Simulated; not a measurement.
# MgPd: further runs on the relaxed cell, part 2 of 2

The task, for MgPd: see whether it has a gap, which orbitals make up the states near it and how charge is shared, compare with the cell as listed and measure the bulk modulus from energies at several volumes.

DFT PBE, scalar-relativistic, plane waves, PAW. Earlier steps stand in the parts before.

### 8 The cell scaled to 0.91 of its volume

The input, input.yaml:

```yaml
crystal:
  lattice:
    - [3.0874582785, 0.0, 0.0]
    - [0.0, 3.0874582785, 0.0]
    - [0.0, 0.0, 3.0874582785]
  atoms:
    - { symbol: Mg, position: [0.0, 0.0, 0.0] }
    - { symbol: Pd, position: [0.5, 0.5, 0.5] }
basis:
  ecutwfc: 420
kpoints:
  mp_grid: { grid: [14, 14, 14] }
hamiltonian:
  xc: pbe
scf:
  occupations: { method: gaussian, width: 0.1 }
output:
  forces: true
  stress: true
  eigenvalues: true
  write_density: true
  write_potential: true
  elf: true
  volumetric_format: npy
```

Run with:

```bash
> dft run input.yaml --threads 1 --pin off --max-ram 2560MiB --backend cpu --events-out ev --progress --plain --runs-dir out
```

Standard output (excerpt; [...] marks lines left out):

```text
Warning: RAYON_NUM_THREADS=1 ignored (pool sized by the plan → 1); use --threads N
[...]
Pseudopotentials: kind: paw
Pseudopotential: Mg, paw, valence charge 10, recommended cutoff 420 eV (normal), Mg.paw
Pseudopotential: Pd, paw, valence charge 18, recommended cutoff 420 eV (normal), Pd.paw
Functional definition: PBE
[...]
Crystal: 2 atoms, lattice volume = 29.431 Å³
Basis set: ecut = 420 eV, 587 PW (Γ), exchange–correlation on 48×48×48 points (8 copies of the dense FFT grid, shifted against one another)
Bands: 18, of which v1, the nominal top of the filled ones, is band 14 counted from 1 (13 counted from 0)
Symmetry: 48 space group operations
Space group: Pm-3m (ITA 221), of the structure as read, at distance tolerance 3.1e-5 Å
k-points: 120 of 2744
[...]
SCF iter   1: F=—  HF=-8898.010340 eV  |F-HF|=—  |Δ(HF+E_count)|=         —  Δρ=1.12e-3  dr2=2.58e-4  ethr=1.77e-3  ⟨swp⟩=5.0  Hψ=10328  notcnv=0
[...]
SCF iter   6: F=-8898.010529 eV  HF=-8898.010529 eV  |F-HF|=1.27e-11  |Δ(HF+E_count)|=  8.08e-10  Δρ=6.51e-7  dr2=7.70e-11  ethr=6.51e-12  ⟨swp⟩=4.7  Hψ=11422  notcnv=0
[...]
SCF converged after 6 iterations
Free energy (F): -8898.010529 eV
[...]
E sigma→0 (E₀):  -8898.009300 eV
Entropy (-TS):   -0.002458 eV (-1.229 meV/atom)
Fermi energy:    15.008605 eV
[...]
--- Forces (eV/Å), atoms counted from 1 ---
  atom   1  Mg    -0.00000000     0.00000000     0.00000000
  atom   2  Pd     0.00000000     0.00000000     0.00000000
[...]
--- Stress (GPa, compression-positive) ---
       10.941058       0.000000       0.000000
       -0.000000      10.941058       0.000000
        0.000000       0.000000      10.941058
  P = ⅓ Tr σ = 10.9411 GPa (109.411 kbar)
--- Band table (eV; the first three rows and the last of 120) ---
  k-point 0: bands = ["-69.6732", "-59.9852", "-35.3926", "-35.3926", "-35.3926", "-26.7290", "-26.7290", "-26.7290", "6.9306", "10.5377", "10.5377", "12.7561", "12.7561", "12.7561", "22.3322", "22.3322", "22.3322", "25.1151"]
[...]
```

Wall time 8.5 s (1 thread of Intel Xeon at 2.50GHz (Skylake/Cascade Lake), shared host); peak memory 0.36 GiB.

Density in a lattice plane of the grid's cell (edges 3.09 and 3.09 Å, at 0.000 of the third edge), which holds Mg.

Ten even steps from '0' (0.13 e/Å³) to '9' (31.42 e/Å³):
```
864210000000000000001246
442100000000000000000124
211000000000000000000011
000000000000000000000000
000000000000000000000000
000000000000000000000000
000000000000000000000000
000000000000000000000000
000000000000000000000000
000000000000000000000000
000000000000000000000000
000000000000000000000000
000000000000000000000000
000000000000000000000000
000000000000000000000000
000000000000000000000000
211000000000000000000011
442100000000000000000124
864210000000000000001246
986310000000000000001368
```
Columns run along the first of these edges and rows up along the second, over one cell in 24 and 20 even steps from the bottom left corner. Atoms in the plane (fractional): Mg at (0.00, 0.00).

ELF in the same plane.

Ten even steps from ' ' (0.05) to '@' (0.42):
```
++**##@@%%++..  ..--++######++--..  ..++%%@@##**
##%%@@@@**--    ..==**######**==..    --**@@@@%%
@@@@%%##==..  ..--++####%%####++--..  ..==##%%@@
##**++--..    ::==**####%%####**==::    ..--++**
....        ::==**##############**==::        ..
        ..--++**##################**++--..      
....::--==++**########******########**++==--::..
====++****########**************########****++==
**################**************################
######%%%%######******************######%%%%####
**################**************################
====++****########**************########****++==
....::--==++**########******########**++==--::..
        ..--++**##################**++--..      
....        ::==**##############**==::        ..
##**++--..    ::==**####%%####**==::    ..--++**
@@@@%%##==..  ..--++####%%####++--..  ..==##%%@@
##%%@@@@**--    ..==**######**==..    --**@@@@%%
++**##@@%%++..  ..--++######++--..  ..++%%@@##**
--==**@@%%**..    ::++**##**++::    ..**%%@@**==
```
Columns run along the first of these edges and rows up along the second, over one cell in 24 and 20 even steps from the bottom left corner. Atoms in the plane (fractional): Mg at (0.00, 0.00).

Both are smooth fields of the valence electrons: close to the nuclei they are not physical.

### 9 Point at V/V0 = 1.10

The input, input.yaml:

```yaml
crystal:
  lattice:
    - [3.2889065106, 0.0, 0.0]
    - [0.0, 3.2889065106, 0.0]
    - [0.0, 0.0, 3.2889065106]
  atoms:
    - { symbol: Mg, position: [0.0, 0.0, 0.0] }
    - { symbol: Pd, position: [0.5, 0.5, 0.5] }
basis:
  ecutwfc: 420
kpoints:
  mp_grid: { grid: [14, 14, 14] }
hamiltonian:
  xc: pbe
scf:
  occupations: { method: gaussian, width: 0.1 }
output:
  forces: true
  stress: true
  eigenvalues: true
```

Run with:

```bash
> dft run input.yaml --threads 1 --pin off --max-ram 2560MiB --backend cpu --events-out ev --progress --plain --runs-dir out
```

Standard output (excerpt; [...] marks lines left out):

```text
Warning: RAYON_NUM_THREADS=1 ignored (pool sized by the plan → 1); use --threads N
[...]
[... 4 set-up lines as earlier in the session ...]
[...]
Crystal: 2 atoms, lattice volume = 35.576 Å³
Basis set: ecut = 420 eV, 739 PW (Γ), exchange–correlation on 48×48×48 points (8 copies of the dense FFT grid, shifted against one another)
Bands: 18, of which v1, the nominal top of the filled ones, is band 14 counted from 1 (13 counted from 0)
[... 1 set-up line as earlier in the session ...]
Space group: Pm-3m (ITA 221), of the structure as read, at distance tolerance 3.3e-5 Å
k-points: 120 of 2744
[...]
SCF iter   1: F=—  HF=-8898.021435 eV  |F-HF|=—  |Δ(HF+E_count)|=         —  Δρ=1.29e-3  dr2=4.63e-4  ethr=1.77e-3  ⟨swp⟩=5.0  Hψ=9842  notcnv=0
[...]
SCF iter   6: F=-8898.022017 eV  HF=-8898.022017 eV  |F-HF|=4.77e-10  |Δ(HF+E_count)|=   5.34e-9  Δρ=1.38e-6  dr2=4.93e-10  ethr=2.72e-11  ⟨swp⟩=2.5  Hψ=7451  notcnv=0
[...]
SCF converged after 6 iterations
Free energy (F): -8898.022017 eV
[...]
E sigma→0 (E₀):  -8898.019283 eV
Entropy (-TS):   -0.005468 eV (-2.734 meV/atom)
Fermi energy:    11.697181 eV
[...]
--- Forces (eV/Å), atoms counted from 1 ---
  atom   1  Mg    -0.00000000     0.00000000     0.00000000
  atom   2  Pd     0.00000000     0.00000000    -0.00000000
[...]
--- Stress (GPa, compression-positive) ---
       -7.147880       0.000000       0.000000
        0.000000      -7.147880       0.000000
        0.000000       0.000000      -7.147880
  P = ⅓ Tr σ = -7.1479 GPa (-71.479 kbar)
--- Band table (eV; the first three rows and the last of 120) ---
  k-point 0: bands = ["-72.4249", "-63.5805", "-38.1528", "-38.1528", "-38.1528", "-30.3293", "-30.3293", "-30.3293", "4.7393", "8.2480", "8.2480", "9.8584", "9.8584", "9.8584", "18.2405", "18.2405", "18.2405", "20.9230"]
[...]
```

It took 7.2 s on 1 thread of Intel Xeon at 2.50GHz (Skylake/Cascade Lake), shared host; peak memory 0.37 GiB.

### 10 Volume × 0.88

Changes to input.yaml since step 9:

```diff
@@ -2,5 +2,5 @@
   lattice:
-    - [3.2889065106, 0.0, 0.0]
-    - [0.0, 3.2889065106, 0.0]
-    - [0.0, 0.0, 3.2889065106]
+    - [3.0531503469, 0.0, 0.0]
+    - [0.0, 3.0531503469, 0.0]
+    - [0.0, 0.0, 3.0531503469]
   atoms:
```

Run with:

```bash
> dft run input.yaml --threads 1 --pin off --max-ram 2560MiB --backend cpu --events-out ev --progress --plain --runs-dir out
```

Standard output (excerpt; [...] marks lines left out):

```text
[...]
SCF converged after 6 iterations
Free energy (F): -8897.929243 eV
[...]
E sigma→0 (E₀):  -8897.928221 eV
Entropy (-TS):   -0.002045 eV (-1.023 meV/atom)
Fermi energy:    15.672309 eV
[...]
--- Forces (eV/Å), atoms counted from 1 ---
  atom   1  Mg    -0.00000000     0.00000000    -0.00000000
  atom   2  Pd     0.00000000    -0.00000000     0.00000000
[...]
--- Stress (GPa, compression-positive) ---
       16.052148      -0.000000       0.000000
       -0.000000      16.052148       0.000000
        0.000000       0.000000      16.052148
  P = ⅓ Tr σ = 16.0521 GPa (160.521 kbar)
--- Band table (eV; the first three rows and the last of 120) ---
  k-point 0: bands = ["-69.1234", "-59.3003", "-34.8414", "-34.8414", "-34.8414", "-26.0427", "-26.0427", "-26.0427", "7.3733", "10.9876", "10.9876", "13.3333", "13.3333", "13.3333", "23.1351", "23.1351", "23.1351", "25.9320"]
[...]
```

It took 6.5 s on 1 thread of Intel Xeon at 2.50GHz (Skylake/Cascade Lake), shared host; peak memory 0.35 GiB.

### 11 Equation of state

```tsv
volume (Å³/atom)	energy above the lowest point (meV/atom)	pressure (GPa)	gap on the mesh (eV)
14.230	85.5	16.05	0.00
14.715	44.9	10.94	0.00
15.201	18.6	6.64	0.00
15.686	4.3	3.02	0.00
16.171	0.0	-0.03	0.00
16.656	4.2	-2.60	0.00
17.141	15.6	-4.77	0.00
17.788	39.9	-7.15	0.00
```

### 12 Outcome

The summary covers parts 1 to 2.

| quantity | value |
| --- | --- |
| gap | none (metal) |
| states at the Fermi level | 0.90 per eV per cell |
| Bader charges | Mg +1.53, Pd -1.53 e |
| listed cell | 2.7 meV/atom above the relaxed cell, 2.4 GPa, gap none (metal) |
| equilibrium volume of the fit | 16.16 Å³/atom |
| bulk modulus | 93 GPa |
| its pressure derivative | 4.7 |

It comes out metallic. Charge transfer between the atoms is strong (Bader charges up to 1.5 e). Held at the listed cell, the crystal is under 2.4 GPa and lies 2.7 meV/atom higher. The fit puts the minimum at 16.16 Å³/atom with B = 93 GPa and B' = 4.7.
